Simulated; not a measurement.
# GeF₂ (triplet): PBE, r2SCAN, B97M-V, PBE0, B3LYP over vertical spin and charge gaps and displaced geometries, cc-pVDZ

Aim: run GeF₂ (triplet) with these functionals over vertical spin and charge gaps and displaced geometries, and hold them against the top wave-function level at the same points.

Computed with an electronic-structure code, Gaussian basis. Level: cc-pVDZ, all electrons in the functionals.

To be run: PBE, r2SCAN, B97M-V, PBE0, B3LYP, at charge 0, triplet; charge 0, singlet; charge 0, quintet; charge 1, doublet; charge 1, quartet; displaced geometry v1; displaced geometry v2 (not every functional at every point).

28 further runs of the same task are left out: 5 for a known fault of the program, 7 that didn't finish, 16 set aside as unsound or not needed. Runs told in other sessions of the task aren't counted.

**1. The geometry**

The geometry is a PBE0/def2-TZVP stationary point (not a proven minimum). No spin-orbit coupling is included. The filled d shell of Ge may be among the frozen orbitals whatever the setting's name suggests.

3 atoms, charge 0, spin multiplicity 3.

Atoms are counted from 1 here; the program's logs count them from 0.

Bond lengths: Ge1–F2 1.738 Å, Ge1–F3 1.738 Å. Angles: F2–Ge1–F3 113.8°.

No dispersion term is added; B97M-V holds VV10 nonlocal correlation. B3LYP takes the VWN-RPA correlation.

The geometry shown and the zero of energy belong to the point charge 0, triplet. The yardstick, UCCSDT(Q), and other wave-function levels (R restricted, U unrestricted, valence and pair active spaces) come from earlier runs.

**2. PBE, charge 0, triplet**

File in.yaml:

```yaml
crystal:
  periodic: [false, false, false]
  atoms:
    - {symbol: Ge, position_ang: [0.000000, -0.325890, 0.000000]}
    - {symbol: F, position_ang: [0.000000, 0.623017, -1.456249]}
    - {symbol: F, position_ang: [0.000000, 0.623017, 1.456249]}
basis:
  gaussian: {orbitals: cc-pVDZ}
magnetization: {spin_polarized: true, initial_magnetization: 2}
hamiltonian: {xc: {name: PBE}}
output: {orbitals: {seedname: orbitals}}
```

Command:

```bash
dft run in.yaml --threads 1 --pin off --events-out ev --progress --plain --max-ram 2393MiB
```

Log, cut to the lines that bear on the results:

```text
Functional definition: PBE
  name "PBE"
  cite "Perdew, Burke & Ernzerhof, Phys. Rev. Lett. 77, 3865 (1996) doi:10.1103/PhysRevLett.77.3865"
  parent pbe
[...]
647 factors; their error is unknown
[...]
mean field -61936.02317862 eV, -2276.1068700699 hartree, gradient 3.1e-5 eV, S^2 2.001628; 0 other end points of the search recorded, 0 dependent functions left out
reference -61936.02320620 eV, -2276.1068710833 hartree; 26, 24 occupied and 29, 31 virtual orbitals, 647 factors
Total energy: -61936.02320620 eV, -2276.1068710833 hartree
```

Wall time 1.3 s (1 thread of Arm Neoverse V2, shared host).

From the report: ⟨S²⟩ of the determinant 2.002 (pure triplet: 2.00).

**3. PBE, charge 0, singlet**

Edit in.yaml of step 2 so:

```diff
@@ -8,3 +8,2 @@
   gaussian: {orbitals: cc-pVDZ}
-magnetization: {spin_polarized: true, initial_magnetization: 2}
 hamiltonian: {xc: {name: PBE}}
```

Same command.

Log, cut to the lines that bear on the results:

```text
Functional definition: PBE
  name "PBE"
  cite "Perdew, Burke & Ernzerhof, Phys. Rev. Lett. 77, 3865 (1996) doi:10.1103/PhysRevLett.77.3865"
  parent pbe
[...]
647 factors; their error is unknown
[...]
mean field -61939.36043716 eV, -2276.2295120594 hartree, gradient 3.0e-5 eV, S^2 0.000000; 0 other end points of the search recorded, 0 dependent functions left out
reference -61939.36046165 eV, -2276.2295129592 hartree; 25, 25 occupied and 30, 30 virtual orbitals, 647 factors
Total energy: -61939.36046165 eV, -2276.2295129592 hartree
```

Wall time 0.69 s (1 thread of Arm Neoverse V2, shared host).

From charge 0, triplet: -3.337 eV.

**4. PBE, charge 0, quintet**

Edit in.yaml of step 3 so:

```diff
@@ -8,2 +8,3 @@
   gaussian: {orbitals: cc-pVDZ}
+magnetization: {spin_polarized: true, initial_magnetization: 4}
 hamiltonian: {xc: {name: PBE}}
```

Launched as before.

Log, cut to the lines that bear on the results:

```text
Functional definition: PBE
  name "PBE"
  cite "Perdew, Burke & Ernzerhof, Phys. Rev. Lett. 77, 3865 (1996) doi:10.1103/PhysRevLett.77.3865"
  parent pbe
[...]
647 factors; their error is unknown
[...]
mean field -61927.33581476 eV, -2275.7876153367 hartree, gradient 2.3e-6 eV, S^2 6.002232; 16 other end points of the search recorded, 0 dependent functions left out
reference -61927.33584522 eV, -2275.7876164561 hartree; 27, 23 occupied and 28, 32 virtual orbitals, 647 factors
Total energy: -61927.33584522 eV, -2275.7876164561 hartree
```

It took 12 s on 1 thread of Arm Neoverse V2, shared host.

From the report: ⟨S²⟩ of the determinant 6.002 (pure quintet: 6.00).

From charge 0, triplet: +8.687 eV.

**5. PBE, charge 1, doublet**

Edit in.yaml of step 4 so:

```diff
@@ -8,3 +8,4 @@
   gaussian: {orbitals: cc-pVDZ}
-magnetization: {spin_polarized: true, initial_magnetization: 4}
+total_charge: 1
+magnetization: {spin_polarized: true, initial_magnetization: 1}
 hamiltonian: {xc: {name: PBE}}
```

The command is unchanged.

Log, cut to the lines that bear on the results:

```text
Functional definition: PBE
  name "PBE"
  cite "Perdew, Burke & Ernzerhof, Phys. Rev. Lett. 77, 3865 (1996) doi:10.1103/PhysRevLett.77.3865"
  parent pbe
[...]
647 factors; their error is unknown
[...]
mean field -61928.51970034 eV, -2275.8311223293 hartree, gradient 5.4e-6 eV, S^2 0.752242; 0 other end points of the search recorded, 0 dependent functions left out
reference -61928.51972459 eV, -2275.8311232205 hartree; 25, 24 occupied and 30, 31 virtual orbitals, 647 factors
Total energy: -61928.51972459 eV, -2275.8311232205 hartree
```

It took 1.4 s on 1 thread of Arm Neoverse V2, shared host.

From the report: ⟨S²⟩ of the determinant 0.752 (pure doublet: 0.75).

From charge 0, triplet: +7.503 eV.

**6. PBE, charge 1, quartet**

Edit in.yaml of step 5 so:

```diff
@@ -9,3 +9,3 @@
 total_charge: 1
-magnetization: {spin_polarized: true, initial_magnetization: 1}
+magnetization: {spin_polarized: true, initial_magnetization: 3}
 hamiltonian: {xc: {name: PBE}}
```

Launched as before.

Log, cut to the lines that bear on the results:

```text
Functional definition: PBE
  name "PBE"
  cite "Perdew, Burke & Ernzerhof, Phys. Rev. Lett. 77, 3865 (1996) doi:10.1103/PhysRevLett.77.3865"
  parent pbe
[...]
647 factors; their error is unknown
[...]
mean field -61922.14216239 eV, -2275.5967521324 hartree, gradient 8.7e-7 eV, S^2 3.752226; 12 other end points of the search recorded, 0 dependent functions left out
reference -61922.14219017 eV, -2275.5967531533 hartree; 26, 23 occupied and 29, 32 virtual orbitals, 647 factors
Total energy: -61922.14219017 eV, -2275.5967531533 hartree
```

Run time: 9.5 s. Hardware: 1 thread of Arm Neoverse V2, shared host.

From the report: ⟨S²⟩ of the determinant 3.752 (pure quartet: 3.75).

From charge 0, triplet: +13.881 eV.

**7. PBE, displaced geometry v1**

File in.yaml:

```yaml
crystal:
  periodic: [false, false, false]
  atoms:
    - {symbol: Ge, position_ang: [-0.007950, -0.330531, 0.011148]}
    - {symbol: F, position_ang: [-0.008783, 0.602234, -1.456254]}
    - {symbol: F, position_ang: [0.039181, 0.661544, 1.413631]}
basis:
  gaussian: {orbitals: cc-pVDZ}
magnetization: {spin_polarized: true, initial_magnetization: 2}
hamiltonian: {xc: {name: PBE}}
output: {orbitals: {seedname: orbitals}}
```

Launched as before.

Log, cut to the lines that bear on the results:

```text
Functional definition: PBE
  name "PBE"
  cite "Perdew, Burke & Ernzerhof, Phys. Rev. Lett. 77, 3865 (1996) doi:10.1103/PhysRevLett.77.3865"
  parent pbe
[...]
647 factors; their error is unknown
[...]
mean field -61935.98717933 eV, -2276.1055471205 hartree, gradient 3.1e-5 eV, S^2 2.001583; 0 other end points of the search recorded, 0 dependent functions left out
reference -61935.98720697 eV, -2276.1055481361 hartree; 26, 24 occupied and 29, 31 virtual orbitals, 647 factors
Total energy: -61935.98720697 eV, -2276.1055481361 hartree
```

Run time: 1.3 s. Hardware: 1 thread of Arm Neoverse V2, shared host.

From the report: ⟨S²⟩ of the determinant 2.002 (pure triplet: 2.00).

From charge 0, triplet: +0.036 eV.

**8. PBE, displaced geometry v2**

File in.yaml:

```yaml
crystal:
  periodic: [false, false, false]
  atoms:
    - {symbol: Ge, position_ang: [0.043467, -0.323198, -0.002577]}
    - {symbol: F, position_ang: [-0.121407, 0.634083, -1.447232]}
    - {symbol: F, position_ang: [-0.044787, 0.601659, 1.457086]}
basis:
  gaussian: {orbitals: cc-pVDZ}
magnetization: {spin_polarized: true, initial_magnetization: 2}
hamiltonian: {xc: {name: PBE}}
output: {orbitals: {seedname: orbitals}}
```

The command is unchanged.

Log, cut to the lines that bear on the results:

```text
Functional definition: PBE
  name "PBE"
  cite "Perdew, Burke & Ernzerhof, Phys. Rev. Lett. 77, 3865 (1996) doi:10.1103/PhysRevLett.77.3865"
  parent pbe
[...]
647 factors; their error is unknown
[...]
mean field -61936.01466272 eV, -2276.1065571165 hartree, gradient 3.1e-5 eV, S^2 2.001617; 0 other end points of the search recorded, 0 dependent functions left out
reference -61936.01469032 eV, -2276.1065581307 hartree; 26, 24 occupied and 29, 31 virtual orbitals, 647 factors
Total energy: -61936.01469032 eV, -2276.1065581307 hartree
```

Run time: 1.3 s. Hardware: 1 thread of Arm Neoverse V2, shared host.

From the report: ⟨S²⟩ of the determinant 2.002 (pure triplet: 2.00).

From charge 0, triplet: +0.009 eV.

**9. r2SCAN, charge 0, triplet**

File in.yaml:

```yaml
crystal:
  periodic: [false, false, false]
  atoms:
    - {symbol: Ge, position_ang: [0.000000, -0.325890, 0.000000]}
    - {symbol: F, position_ang: [0.000000, 0.623017, -1.456249]}
    - {symbol: F, position_ang: [0.000000, 0.623017, 1.456249]}
basis:
  gaussian: {orbitals: cc-pVDZ}
magnetization: {spin_polarized: true, initial_magnetization: 2}
hamiltonian: {xc: {name: r2SCAN}}
output: {forces: true}
```

Same command.

Log:

```text
Functional definition: r2SCAN
  name "r2SCAN"
  cite "Furness, Kaplan, Ning, Perdew & Sun, J. Phys. Chem. Lett. 11, 8208 (2020) doi:10.1021/acs.jpclett.0c02405"
  cite "Furness, Kaplan, Ning, Perdew & Sun, J. Phys. Chem. Lett. 11, 9248 (2020) doi:10.1021/acs.jpclett.0c03077"
  parent r2scan
  parameter k0 = 0.174
  parameter k1 = 0.065
  parameter a1 = 4.9479
  exchange = r2scan_x(k0 = k0, k1 = k1, a1 = a1)
  correlation = r2scan_c
647 factors; their error is unknown
mean field evaluation 1: about -61944.5906 eV, gradient 2.8e1 eV
mean field evaluation 2: about -61929.9220 eV, gradient 6.9e1 eV
mean field evaluation 4: about -61947.2405 eV, gradient 8.1e-1 eV
mean field evaluation 8: about -61947.2287 eV, gradient 6.5e-2 eV
mean field evaluation 16: about -61947.2287 eV, gradient 6.0e-5 eV
mean field -61947.22867330 eV, -2276.5186644039 hartree, gradient 6.0e-5 eV, S^2 2.003551; 0 other end points of the search recorded, 0 dependent functions left out
the calculation of the forces begins
reference -61947.22868286 eV, -2276.5186647555 hartree; 26, 24 occupied and 29, 31 virtual orbitals, 647 factors
Total energy: -61947.22868286 eV, -2276.5186647555 hartree
Atom 0 at     0.000000    -0.325890     0.000000 Å, force     0.000000    -0.820558    -0.000000 eV/Å
Atom 1 at     0.000000     0.623017    -1.456249 Å, force    -0.000000     0.410279    -0.686978 eV/Å
Atom 2 at     0.000000     0.623017     1.456249 Å, force    -0.000000     0.410279     0.686978 eV/Å
Dipole moment:    -0.000000    -0.393709     0.000000 e Å
```

Run time: 4 s. Hardware: 1 thread of Arm Neoverse V2, shared host.

From the report: ⟨S²⟩ of the determinant 2.004 (pure triplet: 2.00).

**10. r2SCAN, charge 0, singlet**

Edit in.yaml of step 9 so:

```diff
@@ -8,3 +8,2 @@
   gaussian: {orbitals: cc-pVDZ}
-magnetization: {spin_polarized: true, initial_magnetization: 2}
 hamiltonian: {xc: {name: r2SCAN}}
```

Same command.

Log, cut to the lines that bear on the results:

```text
Functional definition: r2SCAN
  name "r2SCAN"
  cite "Furness, Kaplan, Ning, Perdew & Sun, J. Phys. Chem. Lett. 11, 8208 (2020) doi:10.1021/acs.jpclett.0c02405"
  cite "Furness, Kaplan, Ning, Perdew & Sun, J. Phys. Chem. Lett. 11, 9248 (2020) doi:10.1021/acs.jpclett.0c03077"
  parent r2scan
[...]
647 factors; their error is unknown
[...]
reference -61950.36602282 eV, -2276.6339598724 hartree; 25, 25 occupied and 30, 30 virtual orbitals, 647 factors
Total energy: -61950.36602282 eV, -2276.6339598724 hartree
Atom 0 at     0.000000    -0.325890     0.000000 Å, force     0.000000    -2.333574     0.000000 eV/Å
Atom 1 at     0.000000     0.623017    -1.456249 Å, force    -0.000000     1.166787    -0.408906 eV/Å
Atom 2 at     0.000000     0.623017     1.456249 Å, force    -0.000000     1.166787     0.408906 eV/Å
Dipole moment:    -0.000000    -0.276398     0.000000 e Å
```

Run time: 2.2 s. Hardware: 1 thread of Arm Neoverse V2, shared host.

From charge 0, triplet: -3.137 eV.

**11. r2SCAN, charge 0, quintet**

Edit in.yaml of step 10 so:

```diff
@@ -8,3 +8,3 @@
   gaussian: {orbitals: cc-pVDZ}
+magnetization: {spin_polarized: true, initial_magnetization: 4}
 hamiltonian: {xc: {name: r2SCAN}}
-output: {forces: true}
```

Same command.

Log, cut to the lines that bear on the results:

```text
Functional definition: r2SCAN
  name "r2SCAN"
  cite "Furness, Kaplan, Ning, Perdew & Sun, J. Phys. Chem. Lett. 11, 8208 (2020) doi:10.1021/acs.jpclett.0c02405"
  cite "Furness, Kaplan, Ning, Perdew & Sun, J. Phys. Chem. Lett. 11, 9248 (2020) doi:10.1021/acs.jpclett.0c03077"
  parent r2scan
[...]
647 factors; their error is unknown
[...]
mean field -61938.41273775 eV, -2276.1946847484 hartree, gradient 3.0e-6 eV, S^2 6.005690; 17 other end points of the search recorded, 0 dependent functions left out
reference -61938.41274781 eV, -2276.1946851181 hartree; 27, 23 occupied and 28, 32 virtual orbitals, 647 factors
Total energy: -61938.41274781 eV, -2276.1946851181 hartree
```

Wall time 49 s (1 thread of Arm Neoverse V2, shared host).

From the report: ⟨S²⟩ of the determinant 6.006 (pure quintet: 6.00).

From charge 0, triplet: +8.816 eV.

**12. r2SCAN, charge 1, doublet**

Edit in.yaml of step 11 so:

```diff
@@ -8,3 +8,4 @@
   gaussian: {orbitals: cc-pVDZ}
-magnetization: {spin_polarized: true, initial_magnetization: 4}
+total_charge: 1
+magnetization: {spin_polarized: true, initial_magnetization: 1}
 hamiltonian: {xc: {name: r2SCAN}}
```

The command is unchanged.

Log, cut to the lines that bear on the results:

```text
Functional definition: r2SCAN
  name "r2SCAN"
  cite "Furness, Kaplan, Ning, Perdew & Sun, J. Phys. Chem. Lett. 11, 8208 (2020) doi:10.1021/acs.jpclett.0c02405"
  cite "Furness, Kaplan, Ning, Perdew & Sun, J. Phys. Chem. Lett. 11, 9248 (2020) doi:10.1021/acs.jpclett.0c03077"
  parent r2scan
[...]
647 factors; their error is unknown
[...]
mean field -61939.37213139 eV, -2276.2299418144 hartree, gradient 6.4e-6 eV, S^2 0.755710; 0 other end points of the search recorded, 0 dependent functions left out
reference -61939.37213988 eV, -2276.2299421263 hartree; 25, 24 occupied and 30, 31 virtual orbitals, 647 factors
Total energy: -61939.37213988 eV, -2276.2299421263 hartree
```

Wall time 3.5 s (1 thread of Arm Neoverse V2, shared host).

From the report: ⟨S²⟩ of the determinant 0.756 (pure doublet: 0.75).

From charge 0, triplet: +7.857 eV.

**13. r2SCAN, charge 1, quartet**

Edit in.yaml of step 12 so:

```diff
@@ -9,3 +9,3 @@
 total_charge: 1
-magnetization: {spin_polarized: true, initial_magnetization: 1}
+magnetization: {spin_polarized: true, initial_magnetization: 3}
 hamiltonian: {xc: {name: r2SCAN}}
```

Same command.

Log, cut to the lines that bear on the results:

```text
Functional definition: r2SCAN
  name "r2SCAN"
  cite "Furness, Kaplan, Ning, Perdew & Sun, J. Phys. Chem. Lett. 11, 8208 (2020) doi:10.1021/acs.jpclett.0c02405"
  cite "Furness, Kaplan, Ning, Perdew & Sun, J. Phys. Chem. Lett. 11, 9248 (2020) doi:10.1021/acs.jpclett.0c03077"
  parent r2scan
[...]
647 factors; their error is unknown
[...]
mean field -61933.07303947 eV, -2275.9984544557 hartree, gradient 5.0e-6 eV, S^2 3.755168; 12 other end points of the search recorded, 0 dependent functions left out
reference -61933.07304938 eV, -2275.9984548199 hartree; 26, 23 occupied and 29, 32 virtual orbitals, 647 factors
Total energy: -61933.07304938 eV, -2275.9984548199 hartree
```

It took 37 s on 1 thread of Arm Neoverse V2, shared host.

From the report: ⟨S²⟩ of the determinant 3.755 (pure quartet: 3.75).

From charge 0, triplet: +14.156 eV.

**14. r2SCAN, displaced geometry v1**

File in.yaml:

```yaml
crystal:
  periodic: [false, false, false]
  atoms:
    - {symbol: Ge, position_ang: [-0.007950, -0.330531, 0.011148]}
    - {symbol: F, position_ang: [-0.008783, 0.602234, -1.456254]}
    - {symbol: F, position_ang: [0.039181, 0.661544, 1.413631]}
basis:
  gaussian: {orbitals: cc-pVDZ}
magnetization: {spin_polarized: true, initial_magnetization: 2}
hamiltonian: {xc: {name: r2SCAN}}
output: {forces: true}
```

The command is unchanged.

Log:

```text
Functional definition: r2SCAN
  name "r2SCAN"
  cite "Furness, Kaplan, Ning, Perdew & Sun, J. Phys. Chem. Lett. 11, 8208 (2020) doi:10.1021/acs.jpclett.0c02405"
  cite "Furness, Kaplan, Ning, Perdew & Sun, J. Phys. Chem. Lett. 11, 9248 (2020) doi:10.1021/acs.jpclett.0c03077"
  parent r2scan
  parameter k0 = 0.174
  parameter k1 = 0.065
  parameter a1 = 4.9479
  exchange = r2scan_x(k0 = k0, k1 = k1, a1 = a1)
  correlation = r2scan_c
647 factors; their error is unknown
mean field evaluation 1: about -61944.5747 eV, gradient 2.8e1 eV
mean field evaluation 2: about -61930.1783 eV, gradient 6.9e1 eV
mean field evaluation 4: about -61947.1771 eV, gradient 3.6e0 eV
mean field evaluation 8: about -61947.2248 eV, gradient 4.8e-2 eV
mean field evaluation 16: about -61947.2052 eV, gradient 4.6e-5 eV
mean field -61947.20524923 eV, -2276.5178035853 hartree, gradient 4.6e-5 eV, S^2 2.003450; 0 other end points of the search recorded, 0 dependent functions left out
the calculation of the forces begins
reference -61947.20525882 eV, -2276.5178039378 hartree; 26, 24 occupied and 29, 31 virtual orbitals, 647 factors
Total energy: -61947.20525882 eV, -2276.5178039378 hartree
Atom 0 at    -0.007950    -0.330531     0.011148 Å, force    -0.035089    -1.108526    -0.482584 eV/Å
Atom 1 at    -0.008783     0.602234    -1.456254 Å, force    -0.002581     0.360308    -0.706244 eV/Å
Atom 2 at     0.039181     0.661544     1.413631 Å, force     0.037670     0.748218     1.188828 eV/Å
Dipole moment:    -0.009488    -0.400572     0.022547 e Å
```

It took 4.1 s on 1 thread of Arm Neoverse V2, shared host.

From the report: ⟨S²⟩ of the determinant 2.003 (pure triplet: 2.00).

From charge 0, triplet: +0.023 eV.

**15. r2SCAN, displaced geometry v2**

File in.yaml:

```yaml
crystal:
  periodic: [false, false, false]
  atoms:
    - {symbol: Ge, position_ang: [0.043467, -0.323198, -0.002577]}
    - {symbol: F, position_ang: [-0.121407, 0.634083, -1.447232]}
    - {symbol: F, position_ang: [-0.044787, 0.601659, 1.457086]}
basis:
  gaussian: {orbitals: cc-pVDZ}
magnetization: {spin_polarized: true, initial_magnetization: 2}
hamiltonian: {xc: {name: r2SCAN}}
output: {forces: true}
```

The command is unchanged.

Log:

```text
Functional definition: r2SCAN
  name "r2SCAN"
  cite "Furness, Kaplan, Ning, Perdew & Sun, J. Phys. Chem. Lett. 11, 8208 (2020) doi:10.1021/acs.jpclett.0c02405"
  cite "Furness, Kaplan, Ning, Perdew & Sun, J. Phys. Chem. Lett. 11, 9248 (2020) doi:10.1021/acs.jpclett.0c03077"
  parent r2scan
  parameter k0 = 0.174
  parameter k1 = 0.065
  parameter a1 = 4.9479
  exchange = r2scan_x(k0 = k0, k1 = k1, a1 = a1)
  correlation = r2scan_c
647 factors; their error is unknown
mean field evaluation 1: about -61944.5917 eV, gradient 2.8e1 eV
mean field evaluation 2: about -61930.0490 eV, gradient 6.9e1 eV
mean field evaluation 4: about -61947.2220 eV, gradient 2.1e0 eV
mean field evaluation 8: about -61947.2429 eV, gradient 4.8e-2 eV
mean field evaluation 16: about -61947.2234 eV, gradient 5.0e-5 eV
mean field -61947.22337768 eV, -2276.5184697937 hartree, gradient 5.0e-5 eV, S^2 2.003527; 0 other end points of the search recorded, 0 dependent functions left out
the calculation of the forces begins
reference -61947.22338725 eV, -2276.5184701455 hartree; 26, 24 occupied and 29, 31 virtual orbitals, 647 factors
Total energy: -61947.22338725 eV, -2276.5184701455 hartree
Atom 0 at     0.043467    -0.323198    -0.002577 Å, force     0.113340    -0.891532    -0.270878 eV/Å
Atom 1 at    -0.121407     0.634083    -1.447232 Å, force    -0.065097     0.368736    -0.620326 eV/Å
Atom 2 at    -0.044787     0.601659     1.457086 Å, force    -0.048243     0.522796     0.891204 eV/Å
Dipole moment:     0.052561    -0.389941     0.001622 e Å
```

It took 4 s on 1 thread of Arm Neoverse V2, shared host.

From the report: ⟨S²⟩ of the determinant 2.004 (pure triplet: 2.00).

From charge 0, triplet: +0.005 eV.

**16. B97M-V, charge 0, triplet**

File in.yaml:

```yaml
crystal:
  periodic: [false, false, false]
  atoms:
    - {symbol: Ge, position_ang: [0.000000, -0.325890, 0.000000]}
    - {symbol: F, position_ang: [0.000000, 0.623017, -1.456249]}
    - {symbol: F, position_ang: [0.000000, 0.623017, 1.456249]}
basis:
  gaussian: {orbitals: cc-pVDZ}
magnetization: {spin_polarized: true, initial_magnetization: 2}
hamiltonian: {xc: {name: B97M-V}}
```

Launched as before.

Log, cut to the lines that bear on the results:

```text
Functional definition: B97M-V
  name "B97M-V"
  cite "Mardirossian & Head-Gordon, J. Chem. Phys. 142, 074111 (2015) doi:10.1063/1.4907719"
  cite "Becke, J. Chem. Phys. 107, 8554 (1997) doi:10.1063/1.475007"
  cite "Vydrov & Van Voorhis, J. Chem. Phys. 133, 244103 (2010) doi:10.1063/1.3521275"
  # Of w^i u^j: cxij and so on, Table III.
[...]
  gx(w, u) = cx00 + cx01*u + cx02*u^2 + (cx10 + cx11*u)*w
[...]
  gos(w, u) = cos00 + cos01*u + cos03*u^3 + cos10*w + cos32*w^3*u^2
[...]
      + integral(e_c_pw_mod_opposite_spin*gos(b97_w_opposite, b97_u_opposite)) + vv10(b, c)
647 factors; their error is unknown
[...]
mean field -61936.95480341 eV, -2276.1411066495 hartree, gradient 6.5e-5 eV, S^2 2.002369; 0 other end points of the search recorded, 0 dependent functions left out
reference -61936.95484317 eV, -2276.1411081107 hartree; 26, 24 occupied and 29, 31 virtual orbitals, 647 factors
Total energy: -61936.95484317 eV, -2276.1411081107 hartree
```

It took 7 s on 1 thread of Arm Neoverse V2, shared host.

From the report: ⟨S²⟩ of the determinant 2.002 (pure triplet: 2.00).

(Part 1 of 3 ends here.)
